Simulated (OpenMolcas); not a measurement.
# Fe⁴⁺ among point charges: CASSCF and CASPT2 levels and susceptibility

How does a field of 6 point charges split the states of Fe⁴⁺, and what χT follows?

The numbers are computed with OpenMolcas 26.06 (state-averaged CASSCF and CASPT2, spin-orbit coupling by RASSI with atomic mean-field integrals), except any that are marked as measured or tabulated.

### Step 1. The atom as given

```
Species                           : Fe⁴⁺ (iron, Z = 26, 22 electrons)
Basis                             : ANO-RCC-VDZP [5s4p2d1f], 34 functions
Scalar Hamiltonian                : DKH2, point nucleus
Inactive shells                   : 1s 2s 2p 3s 3p
Active space                      : 4 electrons in 5 orbitals (3d)
Some configurations of this space : 3d⁴
Orbitals                          : optimised for each spin and parity, averaged over all roots
```

Outer shells as boxes (Hund's rule):

3d4
```
3d [↑ ][↑ ][↑ ][↑ ][  ]
```

The ion sits among 6 point charges of -2 e arranged as a tetragonal octahedron (D4h), 2.13 Å from the ion, with the axial distance 2.556 Å.

The work runs as a chain of OpenMolcas steps in one folder; each step below is one input file. Labels, J, g values, rates, χT and fits are worked out afterwards by a script from the matrices that RASSI stores. The input lists half of the charges; inversion (Group=XYZ) makes the rest.

### Step 2. Basis and integrals

File a.inp:

```
&GATEWAY
Coord
1

Fe 0.0 0.0 0.0
Basis=ANO-RCC-VDZP
Group=XYZ
NoMove
AngMom=0.0 0.0 0.0
AMFI
XField
3 Angstrom 0
2.130000 0.000000 0.000000 -2.000000
0.000000 2.130000 0.000000 -2.000000
0.000000 0.000000 2.556000 -2.000000
&SEWARD
```

Log:

```text
Basis set label: FE.ANO-RCC...5S4P2D1F.

      Electronic valence basis set:
      ------------------
      Associated Effective Charge  26.000000 au
      Associated Actual Charge     26.000000 au
      Nuclear Model: Point charge

      Shell  nPrim  nBasis  Cartesian Spherical Contaminant
         s      21       5        X
         p      15       4        X
         d      10       2                 X
         f       6       1                 X
                  Relativistic Douglas-Kroll-Hess integrals:
                    - DKH order of Hamiltonian: 2
                    - DKH order of Properties : 0
                  Atomic mean-field integrals
```

### Step 3. CASSCF: quintets of even parity, 5 roots

File a.inp:

```
&RASSCF
FileOrb=start.orb
Symmetry=1
Spin=5
nActEl=4 0 0
Inactive=3 6
Ras2=5 0
CIRoot=5 5 1
SDav=5
CIMx=300
Iter=120 100
PrWF=0.3
OrbListing=Nothing
MaxOrb=0
>>> COPY $Project.JobIph JOB001
```

start.orb holds the contracted functions of the basis, ordered by shell, or the orbitals of the step before.

Log (excerpt; [...] marks lines left out):

```text
[...]
      Number of active orbitals                  5
[...]
      Spin quantum number                      2.0
[...]
      Active orbitals                            5   0
[...]
      Number of CSFs                             5
      Number of root(s) required                 5
[...]
      Convergence after  8 iterations
[...]
      Natural orbitals and occupation numbers for root  1
      sym 1:   1.000000   1.000000   1.000000   1.000000   0.000000
      Natural orbitals and occupation numbers for root  2
      sym 1:   0.000000   1.000000   1.000000   1.000000   1.000000
      Natural orbitals and occupation numbers for root  3
      sym 1:   1.000000   1.000000  -0.000000   1.000000   1.000000
::    RASSCF root number  1 Total energy:  -1278.77308541
::    RASSCF root number  2 Total energy:  -1278.76609141
::    RASSCF root number  3 Total energy:  -1278.75777340
::    RASSCF root number  4 Total energy:  -1278.75663712
::    RASSCF root number  5 Total energy:  -1278.75663712
```

### Step 4. CASSCF: triplets of even parity, 45 roots

File a.inp:

```
&RASSCF
FileOrb=start.orb
Symmetry=1
Spin=3
nActEl=4 0 0
Inactive=3 6
Ras2=5 0
CIRoot=45 45 1
SDav=45
CIMx=300
Iter=120 100
PrWF=0.3
OrbListing=Nothing
MaxOrb=0
>>> COPY $Project.JobIph JOB002
```

Log (excerpt; [...] marks lines left out):

```text
[...]
      Number of active orbitals                  5
[...]
      Spin quantum number                      1.0
[...]
      Active orbitals                            5   0
[...]
      Number of CSFs                            45
      Number of root(s) required                45
[...]
      Convergence after  7 iterations
[...]
      Natural orbitals and occupation numbers for root  1
      sym 1:   1.254246   0.903577   0.183686   1.034806   0.623685
      Natural orbitals and occupation numbers for root  2
      sym 1:   1.254246   1.034806   0.183686   0.623685   0.903577
      Natural orbitals and occupation numbers for root  3
      sym 1:   1.051831   0.190247   0.930405   0.897112   0.930405
::    RASSCF root number  1 Total energy:  -1278.64717837
::    RASSCF root number  2 Total energy:  -1278.64717837
::    RASSCF root number  3 Total energy:  -1278.64696721
[...]
::    RASSCF root number 27 Total energy:  -1278.60884997
::    RASSCF root number 28 Total energy:  -1278.60413172
::    RASSCF root number 29 Total energy:  -1278.60409301
::    RASSCF root number 30 Total energy:  -1278.60409301
```

### Step 5. Reference wave functions, singlets of even parity, 50 roots

File a.inp:

```
&RASSCF
FileOrb=start.orb
Symmetry=1
Spin=1
nActEl=4 0 0
Inactive=3 6
Ras2=5 0
CIRoot=50 50 1
SDav=50
CIMx=300
Iter=120 100
PrWF=0.3
OrbListing=Nothing
MaxOrb=0
>>> COPY $Project.JobIph JOB003
```

Log (excerpt; [...] marks lines left out):

```text
[...]
      Number of active orbitals                  5
[...]
      Spin quantum number                      0.0
[...]
      Active orbitals                            5   0
[...]
      Number of CSFs                            50
      Number of root(s) required                50
[...]
      Convergence after  7 iterations
[...]
      Natural orbitals and occupation numbers for root  1
      sym 1:   0.825347   1.186072   0.204243   1.186072   0.598265
      Natural orbitals and occupation numbers for root  2
      sym 1:   0.965837   1.171500   0.027496   1.021171   0.813997
      Natural orbitals and occupation numbers for root  3
      sym 1:   0.965837   1.021171   0.813997   1.171500   0.027496
::    RASSCF root number  1 Total energy:  -1278.58937103
::    RASSCF root number  2 Total energy:  -1278.58896337
::    RASSCF root number  3 Total energy:  -1278.58896337
[...]
::    RASSCF root number 27 Total energy:  -1278.52317844
::    RASSCF root number 28 Total energy:  -1278.51824148
::    RASSCF root number 29 Total energy:  -1278.49272672
::    RASSCF root number 30 Total energy:  -1278.49077230
```

### Step 6. State interaction with spin-orbit coupling

File a.inp:

```
&RASSI
NrOfJobIphs=3 5 45 50
1 2 3 4 5
1 2 3 4 5 6 7 8 9 10 11 12 13 14 15 16 17 18 19 20 21 22 23 24 25 26 27
28 29 30 31 32 33 34 35 36 37 38 39 40 41 42 43 44 45
1 2 3 4 5 6 7 8 9 10 11 12 13 14 15 16 17 18 19 20 21 22 23 24 25 26 27
28 29 30 31 32 33 34 35 36 37 38 39 40 41 42 43 44 45 46 47 48 49 50
IphNames
JOB001
JOB002
JOB003
EJob
SpinOrbit
DIPRint=1.0
SOCoupling=1000.0
Subsets=2
Property=9
'ANGMOM' 1 'ANGMOM' 2 'ANGMOM' 3 'MLTPL  1' 1 'MLTPL  1' 2 'MLTPL  1' 3
'AMFI' 1 'AMFI' 2 'AMFI' 3
SOProperty=3
'ANGMOM' 1 'ANGMOM' 2 'ANGMOM' 3
```

Log (excerpt; [...] marks lines left out):

```text
SPIN-FREE ENERGIES:
  (Shifted by EMIN (a.u.) =      -1278.7730854140)
 SF State       Relative EMIN(au)   Rel lowest level(eV)    D:o, cm**(-1)      L_eff
     1             0.0000000000        0.0000000000              0.0000         2.0
     2             0.0069940028        0.1903165110           1535.0062         2.0
     3             0.0153120155        0.4166611677           3360.5990         2.0
     4             0.0164482988        0.4475810113           3609.9843         2.0
     5             0.0164482988        0.4475810113           3609.9843         2.0
     6             0.1259070393        3.4261050778          27633.4010         4.9
     7             0.1259070393        3.4261050778          27633.4010         4.9
     8             0.1261182017        3.4318510991          27679.7458         4.9
     9             0.1268746375        3.4524347657          27845.7643         4.9
    10             0.1307168362        3.5569863190          28689.0294         5.0
[...]
Eigenvalues of complex Hamiltonian:
   -----------------------------------
  (Shifted by EMIN (a.u.) =      -1278.7730854140)
 SO State       Relative EMIN(au)   Rel lowest level(eV)    D:o, cm**(-1)     J-value
     1            -0.0010818531        0.0000000000              0.0000         1.4
     2            -0.0010772655        0.0001248358              1.0069         1.4
     3            -0.0004812164        0.0163441580            131.8245         2.0
     4            -0.0004812164        0.0163441580            131.8245         2.0
     5            -0.0002553597        0.0224900323            181.3943         2.2
     6             0.0066404480        0.2101345187           1694.8492         2.1
     7             0.0068996075        0.2171866070           1751.7281         2.0
     8             0.0068996075        0.2171866070           1751.7281         2.0
     9             0.0075925727        0.2360431502           1903.8164         1.5
    10             0.0076001276        0.2362487291           1905.4745         1.5
    11             0.0127652796        0.3767996770           3039.0944         1.3
[...]
```

These steps took 19 s in all on 1 thread, shared host.

Spin-free states, with their symmetry labels:

```tsv
state	degeneracy	E (cm-1)	free-ion L (%)
5B1	1	0	D (100)
5B2	1	1535	D (100)
5A1	1	3361	D (100)
5E	2	3610	D (100)
3E	2	27633	H (92)
3B1	1	27680	H (94)
3A2	1	27846	H (92)
3A1	1	28689	H (95)
3E	2	28859	H (95)
3B2	1	28945	H (98)
3A2	1	29209	H (95)
3E	2	30130	H (89)
3E	2	31609	P (54)
3A2	1	31629	P (89)
3B1	1	32369	F (96)
3B2	1	32615	F (93)
3E	2	32795	F (91)
3A2	1	33741	F (85)
3E	2	34073	F (60)
3A1	1	35238	G (95)
3E	2	35793	G (93)
3B1	1	35891	G (94)
3A2	1	35988	G (82)
3A1	1	36046	G (98)
```

With spin-orbit coupling:

```
E (cm-1)  Degeneracy  Label  2S+1               g
     0.0           1     A1     5                
     1.0           1     A2     5                
   131.8           2      E     5  0.00 0.00 2.59
   181.4           1     B1     5                
    1695           1     B2     5                
    1752           2      E     5  0.00 0.00 5.39
    1904           1     A1     5                
    1905           1     A2     5                
    3039           1     A1     5                
    3085           2      E     5  0.00 0.00 4.29
    3387           1     B1     5                
    3394           1     B2     5                
    3668           2      E     5  0.00 0.00 4.52
    3711           1     A2     5                
    4119           2      E     5  0.00 0.00 9.93
    4165           1     B1     5                
    4178           1     B2     5                
    4203           2      E     5  0.00 0.00 3.11
    4213           1     A1     5                
   27551           1     B2     3                
   27617           2      E     3  0.00 0.00 1.72
   27648           1     A1     3                
   27710           1     B1     3                
   27845           1     A2     3
```

The table of states holds 24 of 76 computed; the rest, higher up, is left out. Principal g values are given for doublets only; a zero marks a field direction without first-order Zeeman splitting.

Powder χT (cm³ K/mol): 0.96 at 2 K, 1.03 at 5 K, 1.08 at 10 K, 1.18 at 20 K, 1.47 at 50 K, 1.82 at 100 K, 2.02 at 150 K, 2.13 at 200 K, 2.21 at 250 K, 2.26 at 300 K.

(Part 1 of 2 ends here.)
